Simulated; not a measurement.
# K2Te3: a trial structure relaxed, part 2 of 2

Where does K2Te3 go from the start given, structure listed in a database for this formula (Pnma, No. 62)?

DFT PBE, scalar-relativistic, plane waves, PAW.

**3. The relaxation**

File input.yaml:

```yaml
crystal:
  lattice:
    - [16.04229819, 0.0, 0.0]
    - [0.0, 10.22366231, 0.0]
    - [0.0, 0.0, 4.66031807]
  atoms:
    - { symbol: K, position: [0.37698087, 0.97107753, 0.7206332] }
    - { symbol: K, position: [0.12301913, 0.02892247, 0.2206332] }
    - { symbol: K, position: [0.62301913, 0.47107753, 0.2793668] }
    - { symbol: K, position: [0.87698087, 0.52892247, 0.7793668] }
    - { symbol: K, position: [0.62301913, 0.02892247, 0.2793668] }
    - { symbol: K, position: [0.87698087, 0.97107753, 0.7793668] }
    - { symbol: K, position: [0.37698087, 0.52892247, 0.7206332] }
    - { symbol: K, position: [0.12301913, 0.47107753, 0.2206332] }
    - { symbol: Te, position: [0.48267104, 0.75, 0.19075731] }
    - { symbol: Te, position: [0.01732896, 0.25, 0.69075731] }
    - { symbol: Te, position: [0.51732896, 0.25, 0.80924269] }
    - { symbol: Te, position: [0.98267104, 0.75, 0.30924269] }
    - { symbol: Te, position: [0.26036774, 0.75, 0.29677158] }
    - { symbol: Te, position: [0.23963226, 0.25, 0.79677158] }
    - { symbol: Te, position: [0.73963226, 0.25, 0.70322842] }
    - { symbol: Te, position: [0.76036774, 0.75, 0.20322842] }
    - { symbol: Te, position: [0.1228892, 0.75, 0.68325277] }
    - { symbol: Te, position: [0.3771108, 0.25, 0.18325277] }
    - { symbol: Te, position: [0.8771108, 0.25, 0.31674723] }
    - { symbol: Te, position: [0.6228892, 0.75, 0.81674723] }
basis:
  ecutwfc: 420
kpoints:
  mp_grid: { grid: [4, 4, 8] }
hamiltonian:
  xc: pbe
scf:
  occupations: { method: gaussian, width: 0.02 }
output:
  forces: true
  stress: true
  eigenvalues: true
  write_density: true
  write_potential: true
  elf: true
  volumetric_format: npy
relax:
  adjacent_minimum: "off"
  f_tol: 0.01
  max_steps: 80
  cell: { stress_tol: 0.05 }
```

Command:

```console
$ dft run input.yaml --threads 4 --pin off --max-ram 10240MiB --backend cpu --events-out ev --progress --plain --runs-dir out
```

What it wrote:

```text
Warning: RAYON_NUM_THREADS=4 ignored (pool sized by the plan → 4); use --threads N
Engine: dft, aarch64-unknown-linux-gnu
Pseudopotentials: kind: paw
Pseudopotential: K, paw, valence charge 9, recommended cutoff 420 eV (normal), K.paw
Pseudopotential: Te, paw, valence charge 16, recommended cutoff 420 eV (normal), Te.paw
Functional definition: PBE
  parameter kappa = 0.804
  parameter beta = 0.06672455060314922
  exchange = pbe_x(kappa = kappa, mu = beta*pi^2/3)
  correlation = pbe_c(beta = beta)
Crystal: 20 atoms, lattice volume = 764.344 Å³
Basis set: ecut = 420 eV, 14921 PW (Γ), exchange–correlation on 216×144×64 points (8 copies of the dense FFT grid, shifted against one another)
Bands: 159, of which v1, the nominal top of the filled ones, is band 132 counted from 1 (131 counted from 0)
Symmetry: 8 space group operations
Space group: Pnma (ITA 62), of the structure as read, at distance tolerance 9.1e-5 Å
k-points: 45 of 128
Non-local potential: K, projectors of the file, l = 0: 3, l = 1: 2, l = 2: 2
Non-local potential: Te, projectors of the file, l = 0: 2, l = 1: 2, l = 2: 2, l = 3: 2
PAW form: soft (Blöchl's): semilocal exchange-correlation on the pseudo side does not see the compensation charge
PAW one-centre angular grid: K, 110 points (default); XC on 64 Gauss nodes
PAW one-centre angular grid: Te, 590 points (default); XC on 64 Gauss nodes
Initial density: superposition of atomic densities (neutral atoms: chi_scale 0, normalization atom), corrected by the library's trained network
Initial wavefunctions: pseudopotential atomic-orbital guess
Functional: x = pbe(κ = 0.804, μ = 0.2195149727645171), c = pbe(β = 0.06672455060314922)
SCF iter   1: F=—  HF=-96076.246259 eV  |F-HF|=—  |Δ(HF+E_count)|=         —  Δρ=1.61e-3  dr2=2.92e-2  ethr=1.77e-3  ⟨swp⟩=7.2  Hψ=30053  notcnv=0  defer=247
preconditioner: auto → Resta (q_TF=auto, 2.285 Å⁻¹)  ε∞=2.7  [insulator: Δε(μ)=0.610 eV  Ē_g=11.614 eV  σ=0.020 eV  W_gap=1.00  n_scr=150 (ndim 8)  ℏωp=15.2 eV  f_vac=0.092  D(μ)=0.00/eV (n_scr^D=0)  ε∞_Penn≈2.7]
SCF iter   2: F=—  HF=-96076.238821 eV  |F-HF|=—  |Δ(HF+E_count)|=   7.44e-3  Δρ=8.06e-4  dr2=5.28e-3  ethr=1.11e-5  ⟨swp⟩=2.9  Hψ=14659  notcnv=0  defer=935
SCF iter   3: F=—  HF=-96076.239813 eV  |F-HF|=—  |Δ(HF+E_count)|=   9.92e-4  Δρ=2.55e-4  dr2=5.50e-4  ethr=2.00e-6  ⟨swp⟩=2.0  Hψ=12196  notcnv=0  defer=935
SCF iter   4: F=—  HF=-96076.240076 eV  |F-HF|=—  |Δ(HF+E_count)|=   2.63e-4  Δρ=7.48e-5  dr2=4.81e-5  ethr=2.08e-7  ⟨swp⟩=2.0  Hψ=8020  notcnv=0  defer=935
SCF iter   5: F=—  HF=-96076.240373 eV  |F-HF|=—  |Δ(HF+E_count)|=   2.97e-4  Δρ=2.24e-5  dr2=7.55e-6  ethr=1.82e-8  ⟨swp⟩=2.0  Hψ=12160  notcnv=0  defer=935
SCF iter   6: F=—  HF=-96076.240375 eV  |F-HF|=—  |Δ(HF+E_count)|=   1.29e-6  Δρ=8.56e-6  dr2=1.13e-6  ethr=2.86e-9  ⟨swp⟩=2.0  Hψ=11260  notcnv=0  defer=935
SCF iter   7: F=—  HF=-96076.240375 eV  |F-HF|=—  |Δ(HF+E_count)|=   8.29e-7  Δρ=2.35e-6  dr2=1.15e-7  ethr=4.28e-10  ⟨swp⟩=2.2  Hψ=8571  notcnv=0  defer=935
SCF iter   8: F=-96076.240375 eV  HF=-96076.240375 eV  |F-HF|=8.60e-9  |Δ(HF+E_count)|=   6.46e-8  Δρ=1.03e-6  dr2=2.24e-8  ethr=3.79e-11  ⟨swp⟩=18.1  Hψ=56812  notcnv=0
SCF 1 converged in 8 iterations: F = -96076.240375 eV  dr2 = 2.24e-8
relax step   1: F+E_penalty+E_count = -96076.24037542 eV  Δ(F+E_penalty+E_count) = +0.000e0 eV  max|allowed force component| = 2.234e-1 eV/Å  Δτ_max = 0.0000 Å  P = +0.457 GPa  Ω = 764.344 Å³  (8 SCF iters, dr2 threshold 1.00e-7 eV, accepted)
[... 12 lines left out ...]
relax step   2: F+E_penalty+E_count = -96076.27680765 eV  Δ(F+E_penalty+E_count) = -3.643e-2 eV  max|allowed force component| = 4.990e-2 eV/Å  Δτ_max = 0.0228 Å  P = +0.090 GPa  Ω = 771.041 Å³  energy of the carried Pulay correction = -5.262e-4 eV  (5 SCF iters, dr2 threshold 2.00e-6 eV, accepted)
[... 12 lines left out ...]
relax step   3: F+E_penalty+E_count = -96076.28429136 eV  Δ(F+E_penalty+E_count) = -7.484e-3 eV  max|allowed force component| = 1.210e-2 eV/Å  Δτ_max = 0.0175 Å  P = +0.000 GPa  Ω = 772.995 Å³  energy of the carried Pulay correction = -6.787e-4 eV  (7 SCF iters, dr2 threshold 1.56e-7 eV, accepted)
[... 12 lines left out ...]
relax step   4: F+E_penalty+E_count = -96076.28483282 eV  Δ(F+E_penalty+E_count) = -5.415e-4 eV  max|allowed force component| = 9.065e-3 eV/Å  Δτ_max = 0.0069 Å  P = -0.018 GPa  Ω = 772.718 Å³  energy of the carried Pulay correction = -6.571e-4 eV  (7 SCF iters, dr2 threshold 9.14e-9 eV, accepted)
[... 13 lines left out ...]
relax step   5: F+E_penalty+E_count = -96076.28509844 eV  Δ(F+E_penalty+E_count) = -2.656e-4 eV  max|allowed force component| = 5.742e-3 eV/Å  Δτ_max = 0.0031 Å  P = -0.006 GPa  Ω = 772.122 Å³  energy of the carried Pulay correction = -6.106e-4 eV  (8 SCF iters, accepted)
[... 10 lines left out ...]
relax step   6: F+E_penalty+E_count = -96076.28561799 eV  Δ(F+E_penalty+E_count) = -5.196e-4 eV  max|allowed force component| = 5.739e-3 eV/Å  Δτ_max = 0.0000 Å  P = -0.007 GPa  Ω = 772.122 Å³  stress off target by 1.34e-2 GPa  SCF on the basis re-selected at this cell (its energy is not comparable with the rows above)  (6 SCF iters)
basis re-selected at this cell: Δ(F+E_penalty+E_count) = -5.196e-4 eV, ΔP = -0.000 GPa vs the last step (what re-selecting the basis moved, of the pressure what is left beyond the Pulay correction that the steps carried, after the strain that the cell walked since its last selection, with what the two solves' SCF thresholds leave and, on support functions, any second-order correction that the steps lacked; it is no measure of the basis error at this ecutwfc). This SCF's stress stands 1.34e-2 GPa from its target on what of the cell is left free (relax.cell.stress_tol is 5.00e-2 GPa) and its largest allowed force component is 5.74e-3 eV/Å (relax.f_tol is 1.00e-2 eV/Å): within both
SCF converged after 6 iterations
Free energy (F): -96076.285618 eV
Harris-Foulkes:  -96076.285618 eV  (|F-HF|=0.00e0)
Internal energy: -96076.285618 eV  (E = F + TS)
E sigma→0 (E₀):  -96076.285618 eV
Fermi energy:    5.788913 eV
--- Per-component energies (eV) ---
  E_band       = -4412.830537
  E_kinetic    = 4195.068964
  E_local      = -23609.425340  (includes V_loc(G=0)·N_el)
  E_nonlocal   = -3621.108437
  E_hartree    = 12991.216314
  E_xc         = -2571.844690
  E_vxc        = -2567.000473  (∫ρ·V_xc dr)
  E_paw        = -62203.634135  (= ΣΔE_a)
  E_vpaw       = -4792.795745  (= ΣTr[D̂ρ^β])
  E_aug_tail   = -0.002260  (compensation charges beyond the density's cutoff)
  E_ewald      = -21256.556034
  E_smearing   = -0.000000  (= −TS)
  E_closure    = 0.000000  (closes the sum)
  Σ components = -96076.285618   (vs F -96076.285618, Δ=0.00e0)
--- Forces (eV/Å), atoms counted from 1 ---
  atom   1  K     -0.00026631     0.00140256     0.00089328
  atom   2  K      0.00026631    -0.00140256     0.00089328
  atom   3  K      0.00026631     0.00140256    -0.00089328
  atom   4  K     -0.00026631    -0.00140256    -0.00089328
  atom   5  K      0.00026631    -0.00140256    -0.00089328
  atom   6  K     -0.00026631     0.00140256    -0.00089328
  atom   7  K     -0.00026631    -0.00140256     0.00089328
  atom   8  K      0.00026631     0.00140256     0.00089328
  atom   9  Te     0.00573891     0.00000000     0.00147457
  atom  10  Te    -0.00573891     0.00000000     0.00147457
  atom  11  Te    -0.00573891     0.00000000    -0.00147457
  atom  12  Te     0.00573891     0.00000000    -0.00147457
  atom  13  Te    -0.00469565     0.00000000    -0.00134367
  atom  14  Te     0.00469565     0.00000000    -0.00134367
  atom  15  Te     0.00469565     0.00000000     0.00134367
  atom  16  Te    -0.00469565     0.00000000     0.00134367
  atom  17  Te     0.00002383     0.00000000     0.00125713
  atom  18  Te    -0.00002383     0.00000000     0.00125713
  atom  19  Te    -0.00002383     0.00000000    -0.00125713
  atom  20  Te     0.00002383     0.00000000    -0.00125713
  max |Σ_I F_I| component: 1.73e-18 eV/Å
--- Stress (GPa, compression-positive) ---
        0.006668       0.000000       0.000000
        0.000000      -0.013209       0.000000
        0.000000       0.000000      -0.013441
  P = ⅓ Tr σ = -0.0067 GPa (-0.067 kbar)
--- Band table (eV; the first three rows and the last of 45) ---
  k-point 0: bands = ["-31.5505", "-31.5505", "-31.5505", "-31.5505", "-31.5483", "-31.5483", "-31.5483", "-31.5483", "-31.3204", "-31.3203", "-31.3203", "-31.3203", "-31.2896", "-31.2896", "-31.2896", "-31.2896", "-31.2246", "-31.2246", "-31.2246", "-31.2246", "-30.7079", "-30.7079", "-30.7077", "-30.7076", "-30.6812", "-30.6812", "-30.6812", "-30.6812", "-30.6647", "-30.6647", "-30.6646", "-30.6646", "-30.6377", "-30.6377", "-30.6377", "-30.6377", "-30.6080", "-30.6080", "-30.6080", "-30.6080", "-30.5858", "-30.5858", "-30.5858", "-30.5858", "-30.4392", "-30.4391", "-30.4391", "-30.4391", "-30.4328", "-30.4328", "-30.4328", "-30.4328", "-30.4189", "-30.4189", "-30.4189", "-30.4189", "-30.4132", "-30.4132", "-30.4132", "-30.4132", "-24.7539", "-24.7529", "-24.7526", "-24.7521", "-24.7515", "-24.7510", "-24.7507", "-24.7497", "-8.3613", "-8.3248", "-8.3231", "-8.3211", "-8.3001", "-8.2846", "-8.2827", "-8.2761", "-8.2748", "-8.2664", "-8.2501", "-8.2474", "-8.2472", "-8.2457", "-8.2428", "-8.2426", "-8.2411", "-8.2382", "-8.2348", "-8.2341", "-8.2332", "-8.2329", "-8.2288", "-8.2267", "-6.5123", "-6.3585", "-6.3575", "-6.3547", "-5.0278", "-5.0259", "-4.6335", "-4.5994", "-3.7336", "-3.6936", "-3.2226", "-3.2200", "1.8628", "1.8689", "2.2143", "2.5093", "2.5178", "2.6380", "2.6641", "2.8303", "2.8617", "2.9580", "2.9887", "3.0254", "3.7705", "3.8275", "3.8298", "3.9053", "4.0818", "4.4081", "4.6096", "4.6427", "4.6669", "4.6738", "4.7013", "4.7269", "4.7383", "5.2233", "5.4299", "5.4905", "6.2643", "6.3250", "6.4730", "6.4766", "7.0396", "7.1155", "7.1558", "7.2844", "7.4766", "8.1829", "8.2289", "9.4032", "9.7739", "9.9212", "9.9423", "9.9745", "9.9949", "10.0636", "10.0753", "10.1179", "10.2002", "10.3209", "10.3727", "10.6933", "10.7056", "10.7581", "10.8525"]
[... 3 lines left out ...]
--- Relaxed structure (5 steps of the walk, 5 accepted, 1 SCFs on fresh bases) ---
  F+E_penalty+E_count = -96076.28561799 eV   max|allowed force component| = 5.739e-3 eV/Å   (the final SCF, on the basis selected at the relaxed cell)
  cell:  # Å, volume = 772.1220 Å³
    - [16.010698089808283, 0.0, 0.0]
    - [0.0, 10.402483689065638, 0.0]
    - [0.0, 0.0, 4.63594844682554]
  atoms:
    - { symbol: K, position: [0.3765983133113384, 0.9718010112425636, 0.7233037816343506] }
    - { symbol: K, position: [0.12340168668866172, 0.028198988757436552, 0.2233037816343505] }
    - { symbol: K, position: [0.6234016866886618, 0.4718010112425636, 0.2766962183656496] }
    - { symbol: K, position: [0.8765983133113385, 0.5281989887574368, 0.7766962183656495] }
    - { symbol: K, position: [0.6234016866886618, 0.028198988757436552, 0.2766962183656496] }
    - { symbol: K, position: [0.8765983133113385, 0.9718010112425636, 0.7766962183656495] }
    - { symbol: K, position: [0.3765983133113384, 0.5281989887574368, 0.7233037816343506] }
    - { symbol: K, position: [0.12340168668866172, 0.4718010112425636, 0.2233037816343505] }
    - { symbol: Te, position: [0.4819151526217658, 0.7500000000000001, 0.19486263079772276] }
    - { symbol: Te, position: [0.01808484737823427, 0.25000000000000006, 0.6948626307977227] }
    - { symbol: Te, position: [0.5180848473782341, 0.25000000000000006, 0.8051373692022774] }
    - { symbol: Te, position: [0.9819151526217661, 0.7500000000000001, 0.30513736920227724] }
    - { symbol: Te, position: [0.26137434712757246, 0.7500000000000001, 0.2956063680897158] }
    - { symbol: Te, position: [0.23862565287242762, 0.25000000000000006, 0.7956063680897159] }
    - { symbol: Te, position: [0.7386256528724279, 0.25000000000000006, 0.7043936319102844] }
    - { symbol: Te, position: [0.7613743471275725, 0.7500000000000001, 0.20439363191028428] }
    - { symbol: Te, position: [0.12280444105676047, 0.7500000000000001, 0.693995944014601] }
    - { symbol: Te, position: [0.3771955589432396, 0.25000000000000006, 0.19399594401460102] }
    - { symbol: Te, position: [0.8771955589432395, 0.25000000000000006, 0.306004055985399] }
    - { symbol: Te, position: [0.6228044410567606, 0.7500000000000001, 0.8060040559853991] }
```

Wall time 13 min (4 threads of Arm Neoverse V2, shared host); peak memory 4.8 GiB.

Step by step:

| step | E - E(step 1) (eV/cell) | largest force component (eV/Å) | pressure (GPa) | volume (Å³) |
| --- | --- | --- | --- | --- |
| 1 | 0.0000 | 0.2234 | 0.46 | 764.34 |
| 2 | -0.0364 | 0.0499 | 0.09 | 771.04 |
| 3 | -0.0439 | 0.0121 | 0.00 | 772.99 |
| 4 | -0.0445 | 0.0091 | -0.02 | 772.72 |
| 5 | -0.0447 | 0.0057 | -0.01 | 772.12 |
| 6 | -0.0452 | 0.0057 | -0.01 | 772.12 |

Step 1 is the start. Step 6 repeats the geometry before it on a plane-wave basis chosen anew for that cell, so its energy need not be comparable with the rows above.

|  | before | after | change |
| --- | --- | --- | --- |
| a (Å) | 16.042 | 16.011 | -0.2 % |
| b (Å) | 10.224 | 10.402 | +1.7 % |
| c (Å) | 4.660 | 4.636 | -0.5 % |
| volume (Å³/atom) | 38.22 | 38.61 | +1.0 % |
| shortest distance (Å) | 2.846 | 2.887 | +1.4 % |
| space group (0.01 Å) | Pnma | Pnma | same |

The run keeps the 8 symmetry operations of the start, so it could not have lowered the symmetry.

Density in a lattice plane of the grid's cell (edges 16.01 and 10.40 Å, at 0.194 of the third edge), which holds K and Te.

Ten even steps from ' ' (0.01 e/Å³) to '@' (15.91 e/Å³):
```
                                                
                                                
::          --..      ++##          %%==      ::
                                                
                                                
    ..::                      ..                
      ..                      ..                
                                                
                ..@@::                    --    
                                                
      ..                      ..                
    ..::                      ::                
```
Columns run along the first of these edges and rows up along the second, over one cell in 24 and 12 even steps from the bottom left corner. Atoms in the plane (fractional): K at (0.12, 0.03), K at (0.12, 0.47), Te at (0.48, 0.75), Te at (0.76, 0.75), Te at (0.38, 0.25).

ELF in the same plane.

Ten even steps from '0' (0.01) to '9' (0.87):
```
811401882048810202882028
782038776176672136667167
263045135250044154016153
782038776176672136667167
810401882048810202882028
019891000000019990000000
009980006971008980005861
000001137674110000027773
000023243024243000035153
000001137674110000027773
009980016971008980005861
019891000000019990000000
```
Columns run along the first of these edges and rows up along the second, over one cell in 24 and 12 even steps from the bottom left corner. Atoms in the plane (fractional): K at (0.12, 0.03), K at (0.12, 0.47), Te at (0.48, 0.75), Te at (0.76, 0.75), Te at (0.38, 0.25).

Both are smooth fields of the valence electrons: close to the nuclei they are not physical.

Maxima of ELF outside the ion cores: 0.90 beside Te, off the lines to its neighbours, 1.4 Å from Te; 0.61 on the Te–Te line, 1.4 Å from Te.

**4. Results**

The summary covers parts 1 to 2. Changes of volume or cell count from the first structure of part 1.

Formation energies count from the elements, computed with the same settings in runs not shown here.

```
                          quantity                                                                        value
                              cell  a = 16.011 Å, b = 10.402 Å, c = 4.636 Å, α = 90.00°, β = 90.00°, γ = 90.00°
                       space group                                                                Pnma (No. 62)
                            volume                                                                38.61 Å³/atom
                   gap on the mesh                                                                      0.58 eV
formation energy from the elements                                                               -0.726 eV/atom
```

In words: The space group stayed Pnma, and from the first guess the volume went from 38.22 to 38.61 Å³/atom. With -0.73 eV/atom it lies under the elements, which doesn't yet make it stable against other compounds of them. These runs have no spin-orbit coupling; with Te it would split and shift bands.

These are semilocal Kohn-Sham gaps, which aren't the measured quantity. Such gaps usually fall short of the measured ones; spin-orbit coupling, left out here, narrows gaps with Te, so the two errors partly cancel.
